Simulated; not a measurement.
# YZn: energies, forces and stress near the listed structure, part 2 of 2

How do energy, forces, pressure and gap of YZn change under further strains and shifts, swapped elements, distortions that keep the symmetry? Each case is one self-consistent run.

DFT PBE, scalar-relativistic, plane waves, PAW.

**9. One element swapped, cell strained: Zn → Ti**

input.yaml reads:

```yaml
crystal:
  lattice:
    - [0.0, 3.2874892336, 3.2874892336]
    - [3.2874892336, 0.0, 3.2874892336]
    - [3.2874892336, 3.2874892336, 0.0]
  atoms:
    - { symbol: "Y", position: [0.0, 0.0, 0.0] }
    - { symbol: Ti, position: [0.5, 0.5, 0.5] }
basis:
  ecutwfc: 420
kpoints:
  mp_grid: { grid: [12, 12, 12] }
hamiltonian:
  xc: pbe
scf:
  occupations: { method: gaussian, width: 0.1 }
output:
  forces: true
  stress: true
  eigenvalues: true
  write_density: true
  write_potential: true
  elf: true
  volumetric_format: npy
```

Command:

```
> dft run input.yaml --threads 1 --pin off --max-ram 1331MiB --backend cpu --events-out ev --progress --plain --runs-dir out
```

Standard output:

```text
Warning: RAYON_NUM_THREADS=1 ignored (pool sized by the plan → 1); use --threads N
Engine: dft, x86_64-unknown-linux-gnu
Pseudopotentials: kind: paw
Pseudopotential: Y, paw, valence charge 11, recommended cutoff 420 eV (normal), Y.paw
Pseudopotential: Ti, paw, valence charge 12, recommended cutoff 420 eV (normal), Ti.paw
Functional definition: PBE
  parameter kappa = 0.804
  parameter beta = 0.06672455060314922
  exchange = pbe_x(kappa = kappa, mu = beta*pi^2/3)
  correlation = pbe_c(beta = beta)
Crystal: 2 atoms, lattice volume = 71.060 Å³
Basis set: ecut = 420 eV, 1411 PW (Γ), exchange–correlation on 64×64×64 points (8 copies of the dense FFT grid, shifted against one another)
Bands: 16, of which v1, the nominal top of the filled ones, is band 12 counted from 1 (11 counted from 0)
Symmetry: 48 space group operations
Space group: Fm-3m (ITA 225), of the structure as read, at distance tolerance 4.1e-5 Å
k-points: 72 of 1728
Non-local potential: Y, projectors of the file, l = 0: 3, l = 1: 2, l = 2: 2, l = 3: 1
Non-local potential: Ti, projectors of the file, l = 0: 3, l = 1: 2, l = 2: 3, l = 3: 1
PAW form: soft (Blöchl's): semilocal exchange-correlation on the pseudo side does not see the compensation charge
PAW one-centre angular grid: Y, 590 points (default); XC on 64 Gauss nodes
PAW one-centre angular grid: Ti, 590 points (default); XC on 64 Gauss nodes
Initial density: superposition of atomic densities (neutral atoms: chi_scale 0, normalization atom), corrected by the library's trained network
Initial wavefunctions: pseudopotential atomic-orbital guess
Functional: x = pbe(κ = 0.804, μ = 0.2195149727645171), c = pbe(β = 0.06672455060314922)
SCF iter   1: F=—  HF=-6345.691717 eV  |F-HF|=—  |Δ(HF+E_count)|=         —  Δρ=1.28e-2  dr2=2.03e-1  ethr=1.77e-3  ⟨swp⟩=4.1  Hψ=4839  notcnv=0
preconditioner: auto → Kerker (q_TF=auto, 2.261 Å⁻¹)  [metal: Δε(μ)=0.015 eV  Ē_g=1.841 eV  σ=0.100 eV  W_gap=0.08  n_scr=14 (ndim 8)  ℏωp=11.7 eV  f_vac=0.000  D(μ)=8.59/eV (n_scr^D=112)]
SCF iter   2: F=—  HF=-6345.677718 eV  |F-HF|=—  |Δ(HF+E_count)|=   1.40e-2  Δρ=4.89e-3  dr2=3.25e-2  ethr=8.83e-4  ⟨swp⟩=2.0  Hψ=1926  notcnv=0
SCF iter   3: F=—  HF=-6345.675218 eV  |F-HF|=—  |Δ(HF+E_count)|=   2.50e-3  Δρ=9.62e-4  dr2=1.03e-3  ethr=1.41e-4  ⟨swp⟩=1.9  Hψ=1316  notcnv=0
SCF iter   4: F=—  HF=-6345.675173 eV  |F-HF|=—  |Δ(HF+E_count)|=   4.47e-5  Δρ=2.25e-4  dr2=4.65e-5  ethr=4.48e-6  ⟨swp⟩=2.0  Hψ=1306  notcnv=0
SCF iter   5: F=—  HF=-6345.675179 eV  |F-HF|=—  |Δ(HF+E_count)|=   5.30e-6  Δρ=5.54e-5  dr2=2.56e-6  ethr=2.02e-7  ⟨swp⟩=1.9  Hψ=1344  notcnv=0
SCF iter   6: F=—  HF=-6345.675179 eV  |F-HF|=—  |Δ(HF+E_count)|=   8.05e-7  Δρ=1.39e-5  dr2=2.05e-7  ethr=1.11e-8  ⟨swp⟩=2.0  Hψ=1421  notcnv=0
SCF iter   7: F=-6345.675179 eV  HF=-6345.675179 eV  |F-HF|=1.10e-9  |Δ(HF+E_count)|=   4.37e-8  Δρ=1.94e-6  dr2=2.68e-9  ethr=4.35e-10  ⟨swp⟩=7.3  Hψ=6010  notcnv=0
SCF 1 converged in 7 iterations: F = -6345.675179 eV  dr2 = 2.68e-9
SCF converged after 7 iterations
Free energy (F): -6345.675179 eV
Harris-Foulkes:  -6345.675179 eV  (|F-HF|=1.10e-9)
Internal energy: -6345.633614 eV  (E = F + TS)
E sigma→0 (E₀):  -6345.654397 eV
Entropy (-TS):   -0.041565 eV (-20.783 meV/atom)
Fermi energy:    6.701733 eV
--- Per-component energies (eV) ---
  E_band       = -391.218337
  E_kinetic    = 568.686435
  E_local      = -1899.674183  (includes V_loc(G=0)·N_el)
  E_nonlocal   = 61.050579
  E_hartree    = 708.757298
  E_xc         = -265.406672
  E_vxc        = -313.738510  (∫ρ·V_xc dr)
  E_paw        = -3873.564285  (= ΣΔE_a)
  E_vpaw       = -225.058555  (= ΣTr[D̂ρ^β])
  E_aug_tail   = 0.000129  (compensation charges beyond the density's cutoff)
  E_ewald      = -1645.482916
  E_smearing   = -0.041565  (= −TS)
  E_closure    = -0.000000  (closes the sum)
  Σ components = -6345.675179   (vs F -6345.675179, Δ=0.00e0)
--- Forces (eV/Å), atoms counted from 1 ---
  atom   1  Y     -0.00000000     0.00000000     0.00000000
  atom   2  Ti     0.00000000     0.00000000    -0.00000000
  max |Σ_I F_I| component: 4.38e-29 eV/Å
--- Stress (GPa, compression-positive) ---
       -7.750710      -0.000000       0.000000
       -0.000000      -7.750710      -0.000000
       -0.000000       0.000000      -7.750710
  P = ⅓ Tr σ = -7.7507 GPa (-77.507 kbar)
--- Band table (eV; the first three rows and the last of 72) ---
  k-point 0: bands = ["-50.5656", "-36.1744", "-26.8252", "-26.8252", "-26.8252", "-16.1227", "-16.1227", "-16.1227", "2.4301", "6.2111", "6.2111", "6.3873", "6.3873", "6.3873", "9.9152", "9.9152"]
  k-point 1: bands = ["-50.5655", "-36.1744", "-26.8254", "-26.8253", "-26.8253", "-16.1253", "-16.1233", "-16.1233", "2.5185", "6.2455", "6.2455", "6.3634", "6.4330", "6.4330", "9.7847", "9.8684"]
  k-point 2: bands = ["-50.5655", "-36.1742", "-26.8257", "-26.8253", "-26.8253", "-16.1325", "-16.1249", "-16.1249", "2.7796", "6.2957", "6.3478", "6.3478", "6.5650", "6.5650", "9.4277", "9.6507"]
  k-point 71: bands = ["-50.5654", "-36.1726", "-26.8276", "-26.8276", "-26.8259", "-16.1453", "-16.1453", "-16.1399", "5.6837", "5.9670", "5.9670", "6.1166", "7.1192", "7.6503", "7.7563", "8.4069"]
```

Run time: 10 s. Hardware: 1 thread of an x86-64 CPU, shared host; peak memory 0.4 GiB.

The maps below are laid out on this run's own conventional cell (a, b, c = 6.575, 6.575, 6.575 Å).

Density in a lattice plane of the grid's cell (edges 6.57 and 6.57 Å, at 0.000 of the third edge), which holds Y and Ti.

Ten even steps from '0' (0.07 e/Å³) to '9' (10.29 e/Å³):
```
332000000026862000000023
210000000001210000000001
000000000000000000000000
000000000000000000000000
000000000000000000000000
000000000000000000000000
000000000000000000000000
210000000001210000000001
862000000023332000000026
984100000123332100000148
862000000023332000000026
210000000001210000000001
000000000000000000000000
000000000000000000000000
000000000000000000000000
000000000000000000000000
000000000000000000000000
210000000001210000000001
332000000026862000000023
332100000148984100000123
```
Columns run along the first of these edges and rows up along the second, over one cell in 24 and 20 even steps from the bottom left corner. Atoms in the plane (fractional): Y at (0.00, 0.00), Y at (0.50, 0.50), Ti at (0.00, 0.50), Ti at (0.50, 0.00).

ELF in the same plane.

Ten even steps from '0' (0.00) to '9' (0.85):
```
899831332476467423313899
998411331146764113311489
653112442112321124421135
211124554333333345542111
333345554333333345554333
333345542111211124554333
321124421135653112442112
764113311489998411331146
467423313899899831332476
037623314997479941332673
467423313899899831332476
764113311489998411331146
321124421135653112442112
333345542111211124554333
333345554333333345554333
211124554333333345542111
653112442112321124421135
998411331146764113311489
899831332476467423313899
479941332673037623314997
```
Columns run along the first of these edges and rows up along the second, over one cell in 24 and 20 even steps from the bottom left corner. Atoms in the plane (fractional): Y at (0.00, 0.00), Y at (0.50, 0.50), Ti at (0.00, 0.50), Ti at (0.50, 0.00).

Both are smooth fields of the valence electrons: close to the nuclei they are not physical.

Maxima of ELF outside the ion cores: 0.49 between the atoms, 2.2 Å from Ti.

**10. A distortion of lower symmetry**

The change: strain xx, yy, zz, yz, xz, xy = +5.3, +4.0, +3.6, +0.0, +0.0, -0.2 %; atoms moved by 0.03 Å root mean square, at most 0.03 Å.

input.yaml reads:

```yaml
crystal:
  lattice:
    - [-0.0053926363, 3.0828101943, 3.0684397073]
    - [3.1200845707, -0.0053926363, 3.0684397073]
    - [3.1146919344, 3.0774175579, 0.0]
  atoms:
    - { symbol: "Y", position: [-0.0050624589, -0.0050624589, 0.0050624589] }
    - { symbol: Zn, position: [0.5050624589, 0.5050624589, 0.4949375411] }
basis:
  ecutwfc: 420
kpoints:
  mp_grid: { grid: [10, 10, 10] }
hamiltonian:
  xc: pbe
scf:
  occupations: { method: gaussian, width: 0.1 }
output:
  forces: true
  stress: true
  eigenvalues: true
```

Command:

```
> dft run input.yaml --threads 1 --pin off --max-ram 1331MiB --backend cpu --events-out ev --progress --plain --runs-dir out
```

Standard output, cut to the lines that bear on the results:

```text
Warning: RAYON_NUM_THREADS=1 ignored (pool sized by the plan → 1); use --threads N
[...]
[... 4 set-up lines as earlier in the session ...]
[...]
Crystal: 2 atoms, lattice volume = 59.028 Å³
Basis set: ecut = 420 eV, 1171 PW (Γ), exchange–correlation on 60×60×60 points (8 copies of the dense FFT grid, shifted against one another)
Bands: 16, of which v1, the nominal top of the filled ones, is band 12 counted from 1 (11 counted from 0)
[... 1 set-up line as earlier in the session ...]
Space group: C2 (ITA 5), of the structure as read, at distance tolerance 3.9e-5 Å
k-points: 282 of 1000 (time reversal used)
[...]
SCF iter   1: F=—  HF=-7167.752003 eV  |F-HF|=—  |Δ(HF+E_count)|=         —  Δρ=2.78e-3  dr2=4.21e-3  ethr=1.77e-3  ⟨swp⟩=5.6  Hψ=21171  notcnv=0
[...]
SCF iter   6: F=-7167.751445 eV  HF=-7167.751445 eV  |F-HF|=4.34e-8  |Δ(HF+E_count)|=   5.68e-7  Δρ=1.37e-5  dr2=7.88e-8  ethr=4.35e-10  ⟨swp⟩=3.4  Hψ=19248  notcnv=0
[...]
SCF converged after 6 iterations
Free energy (F): -7167.751445 eV
[...]
E sigma→0 (E₀):  -7167.745247 eV
Entropy (-TS):   -0.012396 eV (-6.198 meV/atom)
Fermi energy:    7.379737 eV
[...]
--- Forces (eV/Å), atoms counted from 1 ---
  atom   1  Y     -0.00000000     0.00000000     0.14178626
  atom   2  Zn     0.00000000    -0.00000000    -0.14180216
[...]
--- Stress (GPa, compression-positive) ---
       -6.000773      -0.023903       0.000000
       -0.023903      -5.000627       0.000000
        0.000000       0.000000      -4.404337
  P = ⅓ Tr σ = -5.1352 GPa (-51.352 kbar)
--- Band table (eV; the first three rows and the last of 282) ---
  k-point 0: bands = ["-36.0052", "-15.9092", "-15.9087", "-15.9067", "0.3150", "0.3346", "0.3863", "0.3991", "0.4060", "1.2831", "8.7495", "8.8152", "8.8434", "9.5693", "9.6374", "11.8323"]
[...]
```

Wall time 35 s (1 thread of an x86-64 CPU, shared host); peak memory 0.59 GiB.

Sizes of the forces (eV/Å): Y1 0.14, Zn2 0.14.

**11. Results**

This closing draws on all 2 parts.

```
step                                         case  energy (meV/atom)  pressure (GPa)  largest force (eV/Å)  gap on the mesh (eV)
   2         a distortion that keeps the symmetry               +0.0            -5.7                  0.00                  0.00
   4               a distortion of lower symmetry              -46.7             6.6                  0.15                  0.00
   7                   a change within a subgroup             -48.7*            -3.9                  0.14                  0.00
   9  one element swapped, cell strained: Zn → Ti                n/a            -7.8                  0.00                  0.00
  10               a distortion of lower symmetry             -13.4*            -5.1                  0.14                  0.00
```

Energies are counted from step 2, with the smearing taken to zero; a star marks another k mesh, which can shift energies by itself, so starred rows don't rank against the others. Other atoms or functionals have another zero of energy (n/a). A gap of 0.00 means none on the mesh at this level.

Among the distorted cells of the listed formula and level the largest force, 0.15 eV/Å, comes in step 4, shared by 2 atoms. The pressure is 6.6 GPa in the smallest cell and -5.7 GPa in the largest; between them shape and moved atoms count too. The distorted cells of the listed formula and level show no gap on the mesh.
